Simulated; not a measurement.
**GeH₂ (triplet): one geometry, many settings at scale of all distances = 1.499**

Aim: run GeH₂ (triplet) at one geometry under a spread of methods and options, and see what each costs and gives.

Program: an electronic-structure code, Gaussian basis. Level of theory: the settings change from run to run. These are calculated values, not measurements.

10 further runs of the same task are left out: 8 that didn't finish, 2 set aside as unsound or not needed.

## Step 1: The geometry

The geometry derives from a PBE0/def2-TZVP stationary point (not a proven minimum). All distances are scaled together. No spin-orbit coupling is included. The filled d shell of Ge may be among the frozen orbitals whatever the setting's name suggests; the logs give the count.

3 atoms, charge 0, spin multiplicity 3.

Atoms are counted from 1 here; the program's logs count them from 0.

No contacts short enough for the rule that draws bonds.

As a file:

```
atom    x (Å)     y (Å)     z (Å)
 Ge1  0.00000  -0.03116   0.00000
  H2  0.00000   1.12280  -2.00027
  H3  0.00000   1.12280   2.00027
```

## Step 2: BCCD(T) on UHF/cc-pVDZ

The input, in.yaml:

```yaml
crystal:
  periodic: [false, false, false]
  atoms:
    - {symbol: Ge, position_ang: [0.000000, -0.031160, 0.000000]}
    - {symbol: H, position_ang: [0.000000, 1.122799, -2.000267]}
    - {symbol: H, position_ang: [0.000000, 1.122799, 2.000267]}
basis:
  gaussian: {orbitals: cc-pVDZ}
magnetization: {spin_polarized: true, initial_magnetization: 2}
correlation: {method: bccd_t, electrons: outside_noble_gas}
scf: {lower_state_search: off}
```

On the command line:

```console
dft run in.yaml --threads 1 --pin off --events-out ev --progress --plain --max-ram 2393MiB
```

Log, shortened:

```text
Functional definition: HF
  name "HF"
  cite "Fock, Z. Phys. 61, 126 (1930) doi:10.1007/BF01340294"
  parent pbe
[...]
413 factors; integrals over basis functions are off by at most 1.2e-3 eV
[...]
mean field -56499.38821154 eV, -2076.3142201131 hartree, gradient 2.3e-6 eV, S^2 2.360469; 0 other end points of the search recorded, 0 dependent functions left out
14 core orbitals not correlated: weight in the atoms' cores, before any rotation towards them, 1.000 or more for the frozen orbitals, at most 0.000 for the correlated occupied ones
reference -56499.38821154 eV, -2076.3142201131 hartree; 4, 2 occupied and 19, 21 virtual orbitals, 413 factors
second order -1.50091502 eV of doubles, -0.00000000 eV of singles
cycle   1  -1.95708331 eV  change   -4.6e-1 eV  update   8.3e-2
[...]
cycle  17  -2.56522589 eV  change    7.0e-8 eV  update   2.7e-6
perturbative correction -0.14886085 eV, -0.0054705355 hartree
Total energy: -56502.10229828 eV, -2076.4139609615 hartree
Checks for a lower state left out: stability, starts, cluster_reference, orbital_swaps, neighbouring_geometries, increment
```

Wall time 0.72 s (1 thread of Arm Neoverse V1, shared host).

From the report: ⟨S²⟩ of the determinant 2.360 (pure triplet: 2.00); correlation -2.7141 eV; largest double amplitude 0.15.

## Step 3: BCCD on ROHF/STO-3G

The input, in.yaml:

```yaml
crystal:
  periodic: [false, false, false]
  atoms:
    - {symbol: Ge, position_ang: [0.000000, -0.031160, 0.000000]}
    - {symbol: H, position_ang: [0.000000, 1.122799, -2.000267]}
    - {symbol: H, position_ang: [0.000000, 1.122799, 2.000267]}
basis:
  gaussian: {orbitals: STO-3G}
magnetization: {spin_polarized: false, initial_magnetization: 2}
correlation: {method: bccd, electrons: all}
output: {forces: true}
```

Same command.

Log, shortened:

```text
Functional definition: HF
  name "HF"
  cite "Fock, Z. Phys. 61, 126 (1930) doi:10.1007/BF01340294"
  parent pbe
[...]
194 factors; integrals over basis functions are off by at most 2.4e-5 eV
[...]
mean field -55853.21952777 eV, -2052.5679589738 hartree, gradient 1.4e-6 eV, S^2 2.000000; 15 other end points of the search recorded, 0 dependent functions left out
[...]
determinant -55853.21952777 eV, -2052.5679589738 hartree, with singles and doubles -55855.59138467 eV, -2052.6551231070 hartree
determinant -55852.63864438 eV, -2052.5466119026 hartree, with singles and doubles -55855.65678904 eV, -2052.6575266734 hartree
determinant -55852.40356166 eV, -2052.5379727723 hartree, with singles and doubles -55854.46711059 eV, -2052.6138067965 hartree
determinant -55851.26949581 eV, -2052.4962966209 hartree, with singles and doubles -55854.66622236 eV, -2052.6211240190 hartree
[...]
determinant -55852.63864438 eV, -2052.5466119026 hartree, with singles and doubles -55855.65194859 eV, -2052.6573487900 hartree
unrestricted determinant -55854.13287810 eV, -2052.6015239790 hartree, S^2 2.6987
reference -55852.63864438 eV, -2052.5466119026 hartree; 18, 16 occupied and 2, 4 virtual orbitals, 194 factors
second order -1.52798273 eV of doubles, -0.21046430 eV of singles
cycle   1  -3.03802535 eV  change   -2.5e-2 eV  update   2.0e-2
[...]
cycle  13  -3.01577149 eV  change   -3.0e-7 eV  update   2.9e-6
WARN: the results are in doubt because among natural orbitals full CI differs from the method by -0.184 eV
[...]
Total energy: -55855.65441586 eV, -2052.6574394605 hartree
Atom 0 at     0.000000    -0.031160     0.000000 Å, force     0.000000     3.026976    -0.000000 eV/Å
Atom 1 at     0.000000     1.122799    -2.000267 Å, force     0.000000    -1.513488     2.597745 eV/Å
Atom 2 at     0.000000     1.122799     2.000267 Å, force     0.000000    -1.513488    -2.597745 eV/Å
Dipole moment:     0.000000    -0.141580    -0.000000 e Å
In doubt: among natural orbitals full CI differs from the method by -0.184 eV
```

It took 3.8 s on 1 thread of Arm Neoverse V1, shared host.

From the report: correlation -3.0158 eV; largest double amplitude 0.21. The program marks this result as in doubt; its last lines say why.

## Step 4: CASCI(4,3)/def2-mTZVP

Changes to in.yaml since step 3:

```diff
@@ -7,5 +7,4 @@
 basis:
-  gaussian: {orbitals: STO-3G}
+  gaussian: {orbitals: def2-mTZVP}
 magnetization: {spin_polarized: false, initial_magnetization: 2}
-correlation: {method: bccd, electrons: all}
-output: {forces: true}
+correlation: {active_space: {window: {electrons: 4, orbitals: 3}, fixed_orbitals: true, states: [{multiplicity: 3, weights: [0.5, 0.5, 0.5]}], root: 1}}
```

Launched as before.

Log:

```text
Functional definition: HF
  name "HF"
  cite "Fock, Z. Phys. 61, 126 (1930) doi:10.1007/BF01340294"
  parent pbe
  exchange = exact_x
  correlation = 0
630 factors; integrals over basis functions are off by at most 1.7e-7 eV
mean field evaluation 1: about -56498.9599 eV, gradient 5.7e0 eV
mean field evaluation 2: about -56498.9601 eV, gradient 5.7e0 eV
mean field evaluation 4: about -56499.2862 eV, gradient 1.1e0 eV
mean field evaluation 8: about -56499.2930 eV, gradient 1.6e-3 eV
mean field evaluation 16: about -56499.2930 eV, gradient 8.2e-6 eV
mean field evaluation 32: about -56499.2930 eV, gradient 3.8e-3 eV
mean field evaluation 64: about -56499.2834 eV, gradient 2.0e0 eV
mean field -56499.68618455 eV, -2076.3251704195 hartree, gradient 2.5e-6 eV, S^2 2.000000; 11 other end points of the search recorded, 0 dependent functions left out
reference -56499.68618455 eV, -2076.3251704195 hartree; 18, 16 occupied and 24, 26 virtual orbitals, 630 factors
state -56499.68618455 eV, -2076.3251704195 hartree
state -56495.88905737 eV, -2076.1856285692 hartree
state -56494.21359263 eV, -2076.1240563757 hartree
Total energy: -56495.88905737 eV, -2076.1856285692 hartree
```

It took 1.4 s on 1 thread of Arm Neoverse V1, shared host.


## Step 5: CCSDT(Q) on UHF/cc-pVDZ

The input, in.yaml:

```yaml
crystal:
  periodic: [false, false, false]
  atoms:
    - {symbol: Ge, position_ang: [0.000000, -0.031160, 0.000000]}
    - {symbol: H, position_ang: [0.000000, 1.122799, -2.000267]}
    - {symbol: H, position_ang: [0.000000, 1.122799, 2.000267]}
basis:
  gaussian: {orbitals: cc-pVDZ}
magnetization: {spin_polarized: true, initial_magnetization: 2}
correlation: {method: ccsdt_q, electrons: outside_noble_gas, diis_vectors: 1}
```

Same command.

Log, shortened:

```text
Functional definition: HF
  name "HF"
  cite "Fock, Z. Phys. 61, 126 (1930) doi:10.1007/BF01340294"
  parent pbe
[...]
689 factors; integrals over basis functions are off by at most 1.1e-7 eV
[...]
mean field -56499.38826589 eV, -2076.3142221108 hartree, gradient 2.6e-6 eV, S^2 2.360474; 22 other end points of the search recorded, 0 dependent functions left out
determinant -56499.38826589 eV, -2076.3142221108 hartree, with singles and doubles -56501.97994818 eV, -2076.4094646780 hartree
determinant -56499.33501024 eV, -2076.3122650017 hartree, with singles and doubles -56501.80007219 eV, -2076.4028543574 hartree
determinant -56498.63239197 eV, -2076.2864442563 hartree, with singles and doubles -56501.01554251 eV, -2076.3740234236 hartree
determinant -56498.54221893 eV, -2076.2831304583 hartree, with singles and doubles -56500.79396975 eV, -2076.3658807748 hartree
[...]
determinant -56499.38826589 eV, -2076.3142221108 hartree, with singles and doubles -56501.99064566 eV, -2076.4098578032 hartree
determinant -56499.33501024 eV, -2076.3122650017 hartree, with singles and doubles -56501.84221421 eV, -2076.4044030480 hartree
determinant -56499.18392663 eV, -2076.3067127812 hartree, with singles and doubles -56501.89635109 eV, -2076.4063925418 hartree
14 core orbitals not correlated: weight in the atoms' cores, before any rotation towards them, 1.000 or more for the frozen orbitals, at most 0.000 for the correlated occupied ones
reference -56499.38826589 eV, -2076.3142221108 hartree; 4, 2 occupied and 19, 21 virtual orbitals, 689 factors
second order -1.50093045 eV of doubles, -0.00000000 eV of singles
cycle   1  -1.92158882 eV  change   -4.2e-1 eV  update   8.5e-2
[...]
cycle  43  -2.78197606 eV  change   -1.3e-7 eV  update   1.7e-7
perturbative correction -0.00718788 eV, -0.0002641496 hartree
Total energy: -56502.17742983 eV, -2076.4167219950 hartree
```

Run time: 8 s. Hardware: 1 thread of Arm Neoverse V1, shared host.

From the report: ⟨S²⟩ of the determinant 2.360 (pure triplet: 2.00); correlation -2.7892 eV; T1 0.098; largest double amplitude 0.16.

## Step 6: NEVPT2(6,8)/cc-pVDZ

The input, in.yaml:

```yaml
crystal:
  periodic: [false, false, false]
  atoms:
    - {symbol: Ge, position_ang: [0.000000, -0.031160, 0.000000]}
    - {symbol: H, position_ang: [0.000000, 1.122799, -2.000267]}
    - {symbol: H, position_ang: [0.000000, 1.122799, 2.000267]}
basis:
  gaussian: {orbitals: cc-pVDZ}
magnetization: {spin_polarized: false, initial_magnetization: 2}
correlation: {method: sc_nevpt2, electrons: outside_noble_gas, active_space: {window: {electrons: 6, orbitals: 8}}}
scf: {lower_state_search: full}
output: {forces: true}
```

The command is unchanged.

Log, shortened:

```text
Functional definition: HF
  name "HF"
  cite "Fock, Z. Phys. 61, 126 (1930) doi:10.1007/BF01340294"
  parent pbe
[...]
413 factors; integrals over basis functions are off by at most 1.2e-3 eV
[...]
mean field -56498.93879755 eV, -2076.2977044538 hartree, gradient 1.5e-6 eV, S^2 2.000000; 13 other end points of the search recorded, 0 dependent functions left out
reference -56498.56774762 eV, -2076.2840686204 hartree; 18, 16 occupied and 19, 21 virtual orbitals, 413 factors
state -56501.08013451 eV, -2076.3763971357 hartree
state -56501.08013451 eV, -2076.3763971357 hartree; corrected -56501.87506358 eV, -2076.4056102401 hartree
[...]
Total energy: -56501.87506358 eV, -2076.4056102401 hartree
Atom 0 at     0.000000    -0.031160     0.000000 Å, force     0.000000     1.673367    -0.000000 eV/Å
Atom 1 at     0.000000     1.122799    -2.000267 Å, force    -0.000000    -0.836684     1.429886 eV/Å
Atom 2 at     0.000000     1.122799     2.000267 Å, force    -0.000000    -0.836684    -1.429886 eV/Å
Dipole moment:    -0.000000    -0.153335     0.000000 e Å
```

Run time: 10 s. Hardware: 1 thread of Arm Neoverse V1, shared host.

From the report: 780 determinants; active occupations 1.95, 1.79, 1.01, 1.00, 0.13, 0.11, 0.01, 0.01.

## Step 7: BCCD on ROHF/def2-SVP

The input, in.yaml:

```yaml
crystal:
  periodic: [false, false, false]
  atoms:
    - {symbol: Ge, position_ang: [0.000000, -0.031160, 0.000000]}
    - {symbol: H, position_ang: [0.000000, 1.122799, -2.000267]}
    - {symbol: H, position_ang: [0.000000, 1.122799, 2.000267]}
basis:
  gaussian: {orbitals: def2-SVP}
magnetization: {spin_polarized: false, initial_magnetization: 2}
correlation: {method: bccd, electrons: all, diis_vectors: 1}
```

Same command.

Log, shortened:

```text
Functional definition: HF
  name "HF"
  cite "Fock, Z. Phys. 61, 126 (1930) doi:10.1007/BF01340294"
  parent pbe
[...]
418 factors; integrals over basis functions are off by at most 7.9e-4 eV
[...]
mean field -56492.58104334 eV, -2076.0640612960 hartree, gradient 1.6e-6 eV, S^2 2.000000; 15 other end points of the search recorded, 0 dependent functions left out
[...]
determinant -56492.58104334 eV, -2076.0640612960 hartree, with singles and doubles -56499.60919050 eV, -2076.3223409404 hartree
determinant -56492.22202544 eV, -2076.0508676314 hartree, with singles and doubles -56499.67622562 eV, -2076.3248044353 hartree
determinant -56491.77471768 eV, -2076.0344293745 hartree, with singles and doubles -56498.64918610 eV, -2076.2870614294 hartree
determinant -56491.06900504 eV, -2076.0084949132 hartree, with singles and doubles -56498.73802337 eV, -2076.2903261388 hartree
[...]
determinant -56490.43306447 eV, -2075.9851245284 hartree, with singles and doubles -56497.50731108 eV, -2076.2450982965 hartree
determinant -56490.18525750 eV, -2075.9760177904 hartree, with singles and doubles -56497.55041516 eV, -2076.2466823419 hartree
determinant -56492.58104334 eV, -2076.0640612960 hartree, with singles and doubles -56499.65401543 eV, -2076.3239882261 hartree
determinant -56492.22202544 eV, -2076.0508676314 hartree, with singles and doubles -56499.67436975 eV, -2076.3247362334 hartree
reference -56492.22202544 eV, -2076.0508676314 hartree; 18, 16 occupied and 24, 26 virtual orbitals, 418 factors
second order -6.80445737 eV of doubles, -0.18707521 eV of singles
cycle   1  -7.43831314 eV  change    1.4e-2 eV  update   1.3e-2
[...]
cycle  18  -7.43030725 eV  change    4.0e-5 eV  update   1.4e-5
WARN: the results are in doubt because among natural orbitals full CI differs from the method by -0.081 eV
Total energy: -56499.65233268 eV, -2076.3239263862 hartree
In doubt: among natural orbitals full CI differs from the method by -0.081 eV
```

Run time: 19 s. Hardware: 1 thread of Arm Neoverse V1, shared host.

From the report: correlation -7.4303 eV; largest double amplitude 0.15. The program marks this result as in doubt; its last lines say why.

## Step 8: All runs side by side

Where basis and cores are those of an earlier FCI/cc-pVDZ run (-56502.1710 eV), and the state is the same kind, the miss against it is given. † marks a result that the program doubts.

```
                                               level         correlated  functions  energy (eV)  from FCI (meV)    time
                              BCCD(T) on UHF/cc-pVDZ  outside noble gas         37  -56502.1023            68.7  0.72 s
                               BCCD on ROHF/STO-3G †                all         20  -55855.6544                   3.8 s
CASCI(4,3)/def2-mTZVP (excited root 1 of an average)                            42  -56495.8891                   1.4 s
                             CCSDT(Q) on UHF/cc-pVDZ  outside noble gas         37  -56502.1774            -6.4     8 s
                                 NEVPT2(6,8)/cc-pVDZ  outside noble gas         37  -56501.8751           295.9    10 s
                             BCCD on ROHF/def2-SVP †                all         42  -56499.6523                    19 s
```

## Step 9: Outcome

| quantity | value |
| --- | --- |
| runs | 6 |
| quickest | BCCD(T) on UHF/cc-pVDZ, 0.72 s |
| slowest | BCCD on ROHF/def2-SVP †, 19 s |

In words: Total energies in different bases, with other cores or another treatment of relativity can't be set against each other. BCCD on ROHF/def2-SVP † took 26 times as long as BCCD(T) on UHF/cc-pVDZ; the jobs differ in more than the method. Among the correlated runs with a miss given, it spans -6 to +296 meV.
